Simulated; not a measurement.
# CH₂FGaO: a few dozen steps of dynamics

What does CH₂FGaO do in its first 50 fs with a Langevin thermostat, with the temperature set to 700 K?

The runs use an electronic-structure code, Gaussian basis; BLYP/6-31G*.

## 1. The relaxed structure

An earlier PBE0-D4 in a triple-zeta def2 set relaxation fixed the geometry.

SMILES `O=[CH][GaH][F]`, 6 atoms, charge 0, spin multiplicity 1.

Atoms are counted from 1 here; the program's logs count them from 0.

Bond lengths: O1–C2 1.202 Å, C2–Ga3 2.030 Å, C2–H5 1.115 Å, Ga3–F4 1.762 Å, Ga3–H6 1.556 Å. Angles: O1–C2–Ga3 120.5°, O1–C2–H5 119.9°, Ga3–C2–H5 119.6°, C2–Ga3–F4 112.4°, C2–Ga3–H6 131.1°, F4–Ga3–H6 116.5°.

## 2. Dynamics

in.yaml

```yaml
crystal:
  periodic: [false, false, false]
  atoms:
    - {symbol: O, position_ang: [1.823955, 0.413302, -0.824141]}
    - {symbol: C, position_ang: [0.714709, -0.048213, -0.856694]}
    - {symbol: Ga, position_ang: [-0.500553, 0.078856, 0.764180]}
    - {symbol: F, position_ang: [-2.072300, -0.667166, 0.484947]}
    - {symbol: H, position_ang: [0.348363, -0.550217, -1.782358]}
    - {symbol: H, position_ang: [-0.272173, 0.709439, 2.167866]}
basis:
  gaussian: {orbitals: "6-31G*"}
magnetization: {spin_polarized: true, initial_magnetization: 0}
hamiltonian: {xc: {name: BLYP}}
md: {timestep: 1 fs, n_steps: 50, ensemble: nvt_langevin, temperature: 700, initial_velocities: maxwell_boltzmann, friction: 0.01, seed: 898}
```

Run with:

```bash
dft run in.yaml --threads 2 --pin off --events-out ev --progress --plain --max-ram 4352MiB
```

Log:

```text
Functional definition: BLYP
  name "BLYP"
  cite "Becke, Phys. Rev. A 38, 3098 (1988) doi:10.1103/PhysRevA.38.3098"
  cite "Lee, Yang & Parr, Phys. Rev. B 37, 785 (1988) doi:10.1103/PhysRevB.37.785"
  parameter beta = 0.0042
  parameter a = 0.04918
  parameter b = 0.132
  parameter c = 0.2533
  parameter d = 0.349
  exchange = b88_x(beta = beta)
  correlation = lyp_c(a = a, b = b, c = c, d = d)
906 factors; their error is unknown
mean field evaluation 1: about -58198.0541 eV, gradient 4.5e1 eV
mean field evaluation 2: about -58127.3263 eV, gradient 1.2e2 eV
mean field evaluation 4: about -58204.5726 eV, gradient 9.9e0 eV
mean field evaluation 8: about -58204.9608 eV, gradient 1.2e-1 eV
mean field evaluation 16: about -58204.9238 eV, gradient 7.6e-5 eV
mean field -58204.92377314 eV, -2138.9914959485 hartree, gradient 1.8e-5 eV, S^2 0.000000; 0 other end points of the search recorded, 0 dependent functions left out
the calculation of the forces begins
reference -58204.92410919 eV, -2138.9915082980 hartree; 28, 28 occupied and 56, 56 virtual orbitals, 906 factors
md step     0: t =     0.00 fs  T =   583.3 K  F+E_penalty+E_count = -58204.92377314 eV  E_kin = 0.452410 eV  (31 SCF iters)
these checks for a lower state are left out or cut short: starts, cluster_reference, orbital_swaps, neighbouring_geometries, increment
906 factors; their error is unknown
mean field -58204.91499157 eV, -2138.9911732317 hartree, gradient 2.2e-5 eV, S^2 0.000000; 0 other end points of the search recorded, 0 dependent functions left out
the calculation of the forces begins
reference -58204.91532726 eV, -2138.9911855683 hartree; 28, 28 occupied and 56, 56 virtual orbitals, 906 factors
md step     1: t =     1.00 fs  T =   572.1 K  F+E_penalty+E_count = -58204.91499157 eV  E_kin = 0.443729 eV  (33 SCF iters)
these checks for a lower state are left out or cut short: starts, cluster_reference, orbital_swaps, neighbouring_geometries, increment
906 factors; their error is unknown
mean field evaluation 32: about -58204.8862 eV, gradient 2.3e-5 eV
mean field -58204.88622864 eV, -2138.9901162138 hartree, gradient 2.3e-5 eV, S^2 0.000000; 0 other end points of the search recorded, 0 dependent functions left out
the calculation of the forces begins
reference -58204.88656408 eV, -2138.9901285407 hartree; 28, 28 occupied and 56, 56 virtual orbitals, 906 factors
md step     2: t =     2.00 fs  T =   537.5 K  F+E_penalty+E_count = -58204.88622864 eV  E_kin = 0.416887 eV  (33 SCF iters)
[... from here on, the SCF cycles and remarks between the steps are left out ...]
md step     3: t =     3.00 fs  T =   525.2 K  F+E_penalty+E_count = -58204.85300860 eV  E_kin = 0.407286 eV  (33 SCF iters)
md step     4: t =     4.00 fs  T =   532.5 K  F+E_penalty+E_count = -58204.83209960 eV  E_kin = 0.413010 eV  (34 SCF iters)
md step     5: t =     5.00 fs  T =   613.7 K  F+E_penalty+E_count = -58204.82172366 eV  E_kin = 0.475957 eV  (33 SCF iters)
md step     6: t =     6.00 fs  T =   667.7 K  F+E_penalty+E_count = -58204.82043887 eV  E_kin = 0.517850 eV  (34 SCF iters)
md step     7: t =     7.00 fs  T =   660.3 K  F+E_penalty+E_count = -58204.81855726 eV  E_kin = 0.512072 eV  (34 SCF iters)
md step     8: t =     8.00 fs  T =   724.7 K  F+E_penalty+E_count = -58204.81322835 eV  E_kin = 0.562026 eV  (34 SCF iters)
md step     9: t =     9.00 fs  T =   743.6 K  F+E_penalty+E_count = -58204.80502414 eV  E_kin = 0.576715 eV  (34 SCF iters)
md step    10: t =    10.00 fs  T =   826.1 K  F+E_penalty+E_count = -58204.79770028 eV  E_kin = 0.640672 eV  (35 SCF iters)
md step    11: t =    11.00 fs  T =   775.9 K  F+E_penalty+E_count = -58204.79256435 eV  E_kin = 0.601794 eV  (34 SCF iters)
md step    12: t =    12.00 fs  T =   719.6 K  F+E_penalty+E_count = -58204.79070041 eV  E_kin = 0.558076 eV  (34 SCF iters)
md step    13: t =    13.00 fs  T =   687.9 K  F+E_penalty+E_count = -58204.78759755 eV  E_kin = 0.533499 eV  (33 SCF iters)
md step    14: t =    14.00 fs  T =   692.5 K  F+E_penalty+E_count = -58204.78264925 eV  E_kin = 0.537052 eV  (33 SCF iters)
md step    15: t =    15.00 fs  T =   682.3 K  F+E_penalty+E_count = -58204.77545974 eV  E_kin = 0.529169 eV  (33 SCF iters)
md step    16: t =    16.00 fs  T =   686.7 K  F+E_penalty+E_count = -58204.77935319 eV  E_kin = 0.532597 eV  (33 SCF iters)
md step    17: t =    17.00 fs  T =   701.3 K  F+E_penalty+E_count = -58204.80225319 eV  E_kin = 0.543889 eV  (33 SCF iters)
md step    18: t =    18.00 fs  T =   767.4 K  F+E_penalty+E_count = -58204.83480558 eV  E_kin = 0.595161 eV  (32 SCF iters)
md step    19: t =    19.00 fs  T =   777.9 K  F+E_penalty+E_count = -58204.86318876 eV  E_kin = 0.603328 eV  (33 SCF iters)
md step    20: t =    20.00 fs  T =   777.1 K  F+E_penalty+E_count = -58204.87608710 eV  E_kin = 0.602680 eV  (33 SCF iters)
md step    21: t =    21.00 fs  T =   764.9 K  F+E_penalty+E_count = -58204.86199952 eV  E_kin = 0.593231 eV  (33 SCF iters)
md step    22: t =    22.00 fs  T =   706.8 K  F+E_penalty+E_count = -58204.81792732 eV  E_kin = 0.548190 eV  (34 SCF iters)
md step    23: t =    23.00 fs  T =   675.1 K  F+E_penalty+E_count = -58204.76178166 eV  E_kin = 0.523546 eV  (34 SCF iters)
md step    24: t =    24.00 fs  T =   609.8 K  F+E_penalty+E_count = -58204.71996298 eV  E_kin = 0.472941 eV  (33 SCF iters)
md step    25: t =    25.00 fs  T =   569.5 K  F+E_penalty+E_count = -58204.70968158 eV  E_kin = 0.441652 eV  (34 SCF iters)
md step    26: t =    26.00 fs  T =   655.7 K  F+E_penalty+E_count = -58204.72429190 eV  E_kin = 0.508549 eV  (35 SCF iters)
md step    27: t =    27.00 fs  T =   713.5 K  F+E_penalty+E_count = -58204.74344533 eV  E_kin = 0.553350 eV  (35 SCF iters)
md step    28: t =    28.00 fs  T =   729.4 K  F+E_penalty+E_count = -58204.75852611 eV  E_kin = 0.565664 eV  (35 SCF iters)
md step    29: t =    29.00 fs  T =   696.3 K  F+E_penalty+E_count = -58204.76859973 eV  E_kin = 0.540022 eV  (35 SCF iters)
md step    30: t =    30.00 fs  T =   709.1 K  F+E_penalty+E_count = -58204.77457499 eV  E_kin = 0.549916 eV  (35 SCF iters)
md step    31: t =    31.00 fs  T =   702.1 K  F+E_penalty+E_count = -58204.77377947 eV  E_kin = 0.544502 eV  (34 SCF iters)
md step    32: t =    32.00 fs  T =   682.1 K  F+E_penalty+E_count = -58204.76582882 eV  E_kin = 0.529031 eV  (33 SCF iters)
md step    33: t =    33.00 fs  T =   684.2 K  F+E_penalty+E_count = -58204.75392908 eV  E_kin = 0.530626 eV  (33 SCF iters)
md step    34: t =    34.00 fs  T =   657.9 K  F+E_penalty+E_count = -58204.74602830 eV  E_kin = 0.510271 eV  (33 SCF iters)
md step    35: t =    35.00 fs  T =   647.8 K  F+E_penalty+E_count = -58204.75790800 eV  E_kin = 0.502446 eV  (32 SCF iters)
md step    36: t =    36.00 fs  T =   709.5 K  F+E_penalty+E_count = -58204.78712570 eV  E_kin = 0.550223 eV  (33 SCF iters)
md step    37: t =    37.00 fs  T =   790.2 K  F+E_penalty+E_count = -58204.81506147 eV  E_kin = 0.612847 eV  (32 SCF iters)
md step    38: t =    38.00 fs  T =   804.5 K  F+E_penalty+E_count = -58204.83278495 eV  E_kin = 0.623945 eV  (32 SCF iters)
md step    39: t =    39.00 fs  T =   831.6 K  F+E_penalty+E_count = -58204.83004778 eV  E_kin = 0.644918 eV  (33 SCF iters)
md step    40: t =    40.00 fs  T =   737.8 K  F+E_penalty+E_count = -58204.80405663 eV  E_kin = 0.572215 eV  (33 SCF iters)
md step    41: t =    41.00 fs  T =   710.3 K  F+E_penalty+E_count = -58204.77087057 eV  E_kin = 0.550884 eV  (34 SCF iters)
md step    42: t =    42.00 fs  T =   709.0 K  F+E_penalty+E_count = -58204.74834546 eV  E_kin = 0.549888 eV  (34 SCF iters)
md step    43: t =    43.00 fs  T =   666.0 K  F+E_penalty+E_count = -58204.73539322 eV  E_kin = 0.516522 eV  (34 SCF iters)
md step    44: t =    44.00 fs  T =   582.6 K  F+E_penalty+E_count = -58204.71891119 eV  E_kin = 0.451846 eV  (34 SCF iters)
md step    45: t =    45.00 fs  T =   561.4 K  F+E_penalty+E_count = -58204.69960201 eV  E_kin = 0.435387 eV  (35 SCF iters)
md step    46: t =    46.00 fs  T =   484.4 K  F+E_penalty+E_count = -58204.67453735 eV  E_kin = 0.375709 eV  (36 SCF iters)
md step    47: t =    47.00 fs  T =   434.7 K  F+E_penalty+E_count = -58204.64854497 eV  E_kin = 0.337173 eV  (36 SCF iters)
md step    48: t =    48.00 fs  T =   503.0 K  F+E_penalty+E_count = -58204.62887865 eV  E_kin = 0.390135 eV  (36 SCF iters)
md step    49: t =    49.00 fs  T =   456.4 K  F+E_penalty+E_count = -58204.61532077 eV  E_kin = 0.353984 eV  (35 SCF iters)
these checks for a lower state are left out or cut short: starts, cluster_reference, orbital_swaps, neighbouring_geometries, increment
906 factors; their error is unknown
mean field -58204.61033505 eV, -2138.9799773113 hartree, gradient 8.7e-6 eV, S^2 0.000000; 0 other end points of the search recorded, 0 dependent functions left out
the calculation of the forces begins
reference -58204.61067363 eV, -2138.9799897538 hartree; 28, 28 occupied and 56, 56 virtual orbitals, 906 factors
906 factors; their error is unknown
mean field evaluation 416: about -58204.6463 eV, gradient 1.6e-1 eV
mean field -58204.61033505 eV, -2138.9799773113 hartree, gradient 8.9e-6 eV, S^2 0.000000; 1 other end points of the search recorded, 0 dependent functions left out
the calculation of the forces begins
reference -58204.61067363 eV, -2138.9799897538 hartree; 28, 28 occupied and 56, 56 virtual orbitals, 906 factors
md step    50: t =    50.00 fs  T =   480.4 K  F+E_penalty+E_count = -58204.61033505 eV  E_kin = 0.372566 eV  (34 SCF iters)
Total energy: -58204.61067363 eV, -2138.9799897538 hartree
Atom 0 at     1.670087     0.801682    -1.121738 Å, force    -1.394491    -1.163716     0.693114 eV/Å
Atom 1 at     0.806013    -0.057277    -0.854388 Å, force     1.244719     0.459291    -1.153474 eV/Å
Atom 2 at    -0.384616    -0.152371     0.871594 Å, force     2.315630     0.182998     0.822086 eV/Å
Atom 3 at    -2.041737    -0.249299     0.365177 Å, force    -1.195485    -0.087274     0.091033 eV/Å
Atom 4 at     0.651206    -0.912376    -1.625344 Å, force     0.013572     0.579289     0.529482 eV/Å
Atom 5 at     0.397526    -0.182774     2.419161 Å, force    -0.983944     0.029412    -0.982241 eV/Å
Dipole moment:    -0.032387    -0.251843     0.190825 e Å
```

Run time: 1.8 min. Hardware: 2 threads of Arm Neoverse V1, shared host.

## 3. The trajectory

Every 4 steps, with energies from the start:

```tsv
time (fs)	T (K)	potential (meV)	Ga3–H6 (Å)
0.0	583	0.0	1.556
4.0	533	91.7	1.488
8.0	725	110.5	1.612
12.0	720	133.1	1.709
16.0	687	144.4	1.677
20.0	777	47.7	1.573
24.0	610	203.8	1.514
28.0	729	165.2	1.620
32.0	682	157.9	1.711
36.0	709	136.6	1.636
40.0	738	119.7	1.486
44.0	583	204.9	1.528
48.0	503	294.9	1.684
```

Positions (Å) and forces (eV/Å) at 50.0 fs:

```xyz
6

O     1.670    0.802   -1.122   -1.394   -1.164    0.693
C     0.806   -0.057   -0.854    1.245    0.459   -1.153
Ga   -0.385   -0.152    0.872    2.316    0.183    0.822
F    -2.042   -0.249    0.365   -1.195   -0.087    0.091
H     0.651   -0.912   -1.625    0.014    0.579    0.529
H     0.398   -0.183    2.419   -0.984    0.029   -0.982
```

## 4. What came out

| quantity | value |
| --- | --- |
| length | 50 steps of 1.0 fs |
| temperature, first and last frame | 583, 480 K |
| temperature, second half | mean 650 K, from 435 to 832 K |
| swing of the potential | 313 meV |
| range of Ga3–H6 | 1.472 to 1.734 Å |

In words: The first value differs from the one set because the log counts other degrees of freedom than the draw of velocities did. Ga3–H6 swings most, by 0.26 Å; no bond breaks. A run of 50 fs gives no averages.
